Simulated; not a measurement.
# The iron atom (quintet): density functionals in def2-QZVPP, part 2 of 2

Gaussian basis; def2-QZVPP, all electrons in the functionals, frozen cores in the correlation of double hybrids and RPA. Earlier steps stand in the parts before.

## (11) r2SCAN0 (unrestricted)

Contents of in.yaml:

```yaml
crystal:
  periodic: [false, false, false]
  atoms:
    - {symbol: Fe, position_ang: [0.000000, 0.000000, 0.000000]}
basis:
  gaussian: {orbitals: "def2-QZVPP.json"}
magnetization: {spin_polarized: true, initial_magnetization: 4}
hamiltonian: {xc: {name: r2SCAN0}}
```

Run with:

```
$ dft run in.yaml --threads 1 --pin off --events-out ev --progress --plain --max-ram 2611MiB
```

Log (excerpt; [...] marks lines left out):

```text
Functional definition: r2SCAN0
  name "r2SCAN0"
  cite "Bursch, Neugebauer, Ehlert & Grimme, J. Chem. Phys. 156, 134105 (2022) doi:10.1063/5.0086040"
  cite "Furness, Kaplan, Ning, Perdew & Sun, J. Phys. Chem. Lett. 11, 8208 (2020) doi:10.1021/acs.jpclett.0c02405"
  cite "Furness, Kaplan, Ning, Perdew & Sun, J. Phys. Chem. Lett. 11, 9248 (2020) doi:10.1021/acs.jpclett.0c03077"
  parent r2scan
[...]
634 factors; their error is unknown
[...]
mean field -34385.29279103 eV, -1263.6362028817 hartree, gradient 5.2e-6 eV, S^2 6.017439; 4 other end points of the search recorded, 0 dependent functions left out
reference -34385.29280778 eV, -1263.6362034973 hartree; 15, 11 occupied and 85, 89 virtual orbitals, 634 factors
Total energy: -34385.29280778 eV, -1263.6362034973 hartree
```

Wall time 13 s (1 thread of Intel Xeon, shared host); peak memory 0.26 GiB.

From the report: ⟨S²⟩ of the determinant 6.017 (pure quintet: 6.00).

## (12) BHLYP (unrestricted)

in.yaml, as its differences from that of step 11:

```diff
@@ -7,2 +7,2 @@
 magnetization: {spin_polarized: true, initial_magnetization: 4}
-hamiltonian: {xc: {name: r2SCAN0}}
+hamiltonian: {xc: {name: BHLYP}}
```

The command is unchanged.

Log:

```text
Functional definition: BHLYP
  name "BHLYP"
  cite "Becke, J. Chem. Phys. 98, 1372 (1993) doi:10.1063/1.464304"
  cite "Becke, Phys. Rev. A 38, 3098 (1988) doi:10.1103/PhysRevA.38.3098"
  cite "Lee, Yang & Parr, Phys. Rev. B 37, 785 (1988) doi:10.1103/PhysRevB.37.785"
  parameter a = 0.5
  exchange = (1 - a)*b88_x + a*exact_x
  correlation = lyp_c
700 factors; their error is unknown
mean field evaluation 1: about -34380.3557 eV, gradient 4.4e1 eV
mean field evaluation 2: about -34332.4264 eV, gradient 1.3e2 eV
mean field evaluation 4: about -34384.5253 eV, gradient 1.8e0 eV
mean field evaluation 8: about -34384.9049 eV, gradient 1.4e0 eV
mean field evaluation 16: about -34386.2608 eV, gradient 3.6e-3 eV
mean field evaluation 32: about -34386.2608 eV, gradient 8.7e-3 eV
mean field -34386.26077477 eV, -1263.6717756283 hartree, gradient 2.7e-6 eV, S^2 6.007591; 3 other end points of the search recorded, 0 dependent functions left out
reference -34386.26087538 eV, -1263.6717793254 hartree; 15, 11 occupied and 85, 89 virtual orbitals, 700 factors
Total energy: -34386.26087538 eV, -1263.6717793254 hartree
```

Run time: 9 s. Hardware: 1 thread of Intel Xeon, shared host; peak memory 0.25 GiB.

From the report: ⟨S²⟩ of the determinant 6.008 (pure quintet: 6.00).

## (13) CAM-B3LYP (unrestricted)

in.yaml, as its differences from that of step 12:

```diff
@@ -7,2 +7,2 @@
 magnetization: {spin_polarized: true, initial_magnetization: 4}
-hamiltonian: {xc: {name: BHLYP}}
+hamiltonian: {xc: {name: CAM-B3LYP}}
```

The command is unchanged.

Log (excerpt; [...] marks lines left out):

```text
Functional definition: CAM-B3LYP
  name "CAM-B3LYP"
  cite "Yanai, Tew & Handy, Chem. Phys. Lett. 393, 51 (2004) doi:10.1016/j.cplett.2004.06.011"
  cite "Iikura, Tsuneda, Yanai & Hirao, J. Chem. Phys. 115, 3540 (2001) doi:10.1063/1.1383587"
  cite "Becke, Phys. Rev. A 38, 3098 (1988) doi:10.1103/PhysRevA.38.3098"
  cite "Lee, Yang & Parr, Phys. Rev. B 37, 785 (1988) doi:10.1103/PhysRevB.37.785"
  cite "Vosko, Wilk & Nusair, Can. J. Phys. 58, 1200 (1980) doi:10.1139/p80-159"
[...]
  # Exact exchange under (alpha + beta erf(omega r))/r, Becke's under what is left of 1/r.
[...]
600 factors; their error is unknown
102 factors; integrals over basis functions are off by at most 3.0e-4 eV
[...]
mean field -34388.65181469 eV, -1263.7596447246 hartree, gradient 2.7e-6 eV, S^2 6.007378; 4 other end points of the search recorded, 0 dependent functions left out
reference -34388.65188759 eV, -1263.7596474035 hartree; 15, 11 occupied and 85, 89 virtual orbitals, 600 factors
Total energy: -34388.65188759 eV, -1263.7596474035 hartree
```

It took 12 s on 1 thread of Intel Xeon, shared host.

From the report: ⟨S²⟩ of the determinant 6.007 (pure quintet: 6.00).

## (14) wB97X-V (unrestricted)

in.yaml, as its differences from that of step 13:

```diff
@@ -7,2 +7,2 @@
 magnetization: {spin_polarized: true, initial_magnetization: 4}
-hamiltonian: {xc: {name: CAM-B3LYP}}
+hamiltonian: {xc: {name: wB97X-V}}
```

The command is unchanged.

Log (excerpt; [...] marks lines left out):

```text
Functional definition: wB97X-V
  name "wB97X-V"
  cite "Mardirossian & Head-Gordon, Phys. Chem. Chem. Phys. 16, 9904 (2014) doi:10.1039/C3CP54374A"
  cite "Becke, J. Chem. Phys. 107, 8554 (1997) doi:10.1063/1.475007"
  cite "Vydrov & Van Voorhis, J. Chem. Phys. 133, 244103 (2010) doi:10.1063/1.3521275"
[...]
      + integral(e_c_pw_opposite_spin*poly(b97_u_opposite, cos0, cos1)) + vv10(b, c)
587 factors; their error is unknown
99 factors; integrals over basis functions are off by at most 6.7e-4 eV
[...]
mean field -34382.37585609 eV, -1263.5290075000 hartree, gradient 3.2e-6 eV, S^2 6.006778; 4 other end points of the search recorded, 0 dependent functions left out
reference -34382.37585469 eV, -1263.5290074485 hartree; 15, 11 occupied and 85, 89 virtual orbitals, 587 factors
Total energy: -34382.37585469 eV, -1263.5290074485 hartree
```

Run time: 22 s. Hardware: 1 thread of Intel Xeon, shared host; peak memory 0.3 GiB.

From the report: ⟨S²⟩ of the determinant 6.007 (pure quintet: 6.00).

## (15) wB97M-V (unrestricted)

in.yaml, as its differences from that of step 14:

```diff
@@ -7,2 +7,3 @@
 magnetization: {spin_polarized: true, initial_magnetization: 4}
-hamiltonian: {xc: {name: wB97X-V}}
+hamiltonian: {xc: {name: wB97M-V}}
+output: {orbitals: {seedname: orbitals}}
```

Launched as before.

Log (excerpt; [...] marks lines left out):

```text
Functional definition: wB97M-V
  name "wB97M-V"
  cite "Mardirossian & Head-Gordon, J. Chem. Phys. 144, 214110 (2016) doi:10.1063/1.4952647"
  cite "Becke, J. Chem. Phys. 107, 8554 (1997) doi:10.1063/1.475007"
  cite "Vydrov & Van Voorhis, J. Chem. Phys. 133, 244103 (2010) doi:10.1063/1.3521275"
  # Of w^i u^j: cxij and so on, Table III.
[...]
  gx(w, u) = 1 - cx + cx01*u + cx10*w
  gss(w, u) = css00 + css04*u^4 + css10*w + css20*w^2 + css43*w^4*u^3
  gos(w, u) = cos00 + cos10*w + (cos20 + cos21*u)*w^2 + (cos60 + cos61*u)*w^6
[...]
      + integral(e_c_pw_mod_opposite_spin*gos(b97_w_opposite, b97_u_opposite)) + vv10(b, c)
587 factors; their error is unknown
99 factors; integrals over basis functions are off by at most 6.7e-4 eV
[...]
mean field -34384.73452033 eV, -1263.6156868119 hartree, gradient 7.5e-6 eV, S^2 6.006451; 4 other end points of the search recorded, 0 dependent functions left out
reference -34384.73455500 eV, -1263.6156880861 hartree; 15, 11 occupied and 85, 89 virtual orbitals, 587 factors
Total energy: -34384.73455500 eV, -1263.6156880861 hartree
```

Run time: 22 s. Hardware: 1 thread of Intel Xeon, shared host; peak memory 0.32 GiB.

From the report: ⟨S²⟩ of the determinant 6.006 (pure quintet: 6.00).

## (16) HSE06 (unrestricted)

in.yaml, as its differences from that of step 15:

```diff
@@ -7,3 +7,2 @@
 magnetization: {spin_polarized: true, initial_magnetization: 4}
-hamiltonian: {xc: {name: wB97M-V}}
-output: {orbitals: {seedname: orbitals}}
+hamiltonian: {xc: {name: HSE06}}
```

The command is unchanged.

Log (excerpt; [...] marks lines left out):

```text
Functional definition: HSE06
  name "HSE06"
  cite "Heyd, Scuseria & Ernzerhof, J. Chem. Phys. 118, 8207 (2003) doi:10.1063/1.1564060"
  cite "Krukau, Vydrov, Izmaylov & Scuseria, J. Chem. Phys. 125, 224106 (2006) doi:10.1063/1.2404663"
  cite "Heyd & Scuseria, J. Chem. Phys. 120, 7274 (2004) doi:10.1063/1.1668634"
  cite "Ernzerhof & Perdew, J. Chem. Phys. 109, 3313 (1998) doi:10.1063/1.476928"
  cite "Perdew, Burke & Ernzerhof, Phys. Rev. Lett. 77, 3865 (1996) doi:10.1103/PhysRevLett.77.3865"
  parent pbe
[...]
  # The whole range is PBE's own exchange, as in plane waves. The composition of these papers is wPBEh.
[...]
634 factors; their error is unknown
35 factors; integrals over basis functions are off by at most 1.4e-4 eV
[...]
mean field -34380.42565737 eV, -1263.4573390190 hartree, gradient 3.0e-6 eV, S^2 6.009589; 5 other end points of the search recorded, 0 dependent functions left out
reference -34380.42568667 eV, -1263.4573400957 hartree; 15, 11 occupied and 85, 89 virtual orbitals, 634 factors
Total energy: -34380.42568667 eV, -1263.4573400957 hartree
```

Wall time 14 s (1 thread of Intel Xeon, shared host).

From the report: ⟨S²⟩ of the determinant 6.010 (pure quintet: 6.00).

## (17) B2PLYP (unrestricted)

in.yaml, as its differences from that of step 16:

```diff
@@ -7,2 +7,3 @@
 magnetization: {spin_polarized: true, initial_magnetization: 4}
-hamiltonian: {xc: {name: HSE06}}
+hamiltonian: {xc: {name: B2PLYP}}
+correlation: {electrons: outside_noble_gas}
```

Launched as before.

Log (excerpt; [...] marks lines left out):

```text
Functional definition: B2PLYP
  name "B2PLYP"
  cite "Grimme, J. Chem. Phys. 124, 034108 (2006) doi:10.1063/1.2148954"
  cite "Becke, Phys. Rev. A 38, 3098 (1988) doi:10.1103/PhysRevA.38.3098"
  cite "Lee, Yang & Parr, Phys. Rev. B 37, 785 (1988) doi:10.1103/PhysRevB.37.785"
[...]
690 factors; integrals over basis functions are off by at most 1.6e-4 eV
[...]
mean field -34377.64762701 eV, -1263.3552482862 hartree, gradient 8.5e-8 eV, S^2 6.009290; 2 other end points of the search recorded, 0 dependent functions left out
9 core orbitals not correlated: weight in the atoms' cores, before any rotation towards them, 1.000 or more for the frozen orbitals, at most 0.000 for the correlated occupied ones
reference -34377.64772140 eV, -1263.3552517550 hartree; 6, 2 occupied and 85, 89 virtual orbitals, 690 factors
second order -6.30219157 eV of doubles, -0.00000000 eV of singles
Total energy: -34379.34931313 eV, -1263.4177840975 hartree
```

Run time: 15 s. Hardware: 1 thread of Intel Xeon, shared host; peak memory 0.25 GiB.

From the report: ⟨S²⟩ of the determinant 6.009 (pure quintet: 6.00).

## (18) PBE-QIDH (unrestricted)

in.yaml, as its differences from that of step 17:

```diff
@@ -7,3 +7,3 @@
 magnetization: {spin_polarized: true, initial_magnetization: 4}
-hamiltonian: {xc: {name: B2PLYP}}
+hamiltonian: {xc: {name: PBE-QIDH}}
 correlation: {electrons: outside_noble_gas}
```

Same command.

Log (excerpt; [...] marks lines left out):

```text
Functional definition: PBE-QIDH
  name "PBE-QIDH"
  cite "Brémond, Sancho-García, Pérez-Jiménez & Adamo, J. Chem. Phys. 141, 031101 (2014) doi:10.1063/1.4890314"
  cite "Perdew, Burke & Ernzerhof, Phys. Rev. Lett. 77, 3865 (1996) doi:10.1103/PhysRevLett.77.3865"
[...]
690 factors; integrals over basis functions are off by at most 1.6e-4 eV
[...]
mean field -34372.09323359 eV, -1263.1511280929 hartree, gradient 1.0e-6 eV, S^2 6.011675; 6 other end points of the search recorded, 0 dependent functions left out
9 core orbitals not correlated: weight in the atoms' cores, before any rotation towards them, 1.000 or more for the frozen orbitals, at most 0.000 for the correlated occupied ones
reference -34372.09324247 eV, -1263.1511284192 hartree; 6, 2 occupied and 85, 89 virtual orbitals, 690 factors
second order -5.83011508 eV of doubles, -0.00000000 eV of singles
Total energy: -34374.03661416 eV, -1263.2225460116 hartree
```

Wall time 13 s (1 thread of Intel Xeon, shared host).

From the report: ⟨S²⟩ of the determinant 6.012 (pure quintet: 6.00).

## (19) Side by side

```tsv
functional	energy (eV)	⟨S²⟩	time
SPW92	-34319.3564	6.008	10 s
PBE	-34380.1741	6.008	33 s
BLYP	-34388.5772	6.008	38 s
revPBE	-34384.0592	6.009	31 s
r2SCAN	-34386.0430	6.017	34 s
B97M-V	-34378.9932	6.010	62 s
PBE0	-34380.5845	6.011	9.5 s
B3LYP	-34387.7403	6.009	18 s
r2SCANh	-34385.6867	6.020	8 s
r2SCAN0	-34385.2928	6.017	13 s
BHLYP	-34386.2609	6.008	9 s
CAM-B3LYP	-34388.6519	6.007	12 s
wB97X-V	-34382.3759	6.007	22 s
wB97M-V	-34384.7346	6.006	22 s
HSE06	-34380.4257	6.010	14 s
B2PLYP	-34379.3493	6.009	15 s
PBE-QIDH	-34374.0366	6.012	13 s
```

Orbital levels of the runs that wrote orbitals: PBE HOMO -3.89, LUMO -3.60 eV; PBE0 HOMO -5.41, LUMO -2.69 eV; wB97M-V HOMO -7.45, LUMO -0.06 eV.

## (20) Summary of results

The summary covers parts 1 to 2.

```
                quantity                     value
spread of total energies                   69.3 eV
       quickest, slowest  r2SCANh 8 s, B97M-V 62 s
```

In words: Total energies of different functionals can't be ranked; only differences within one functional count. These atomic energies are the zero for atomisation energies at the same level.
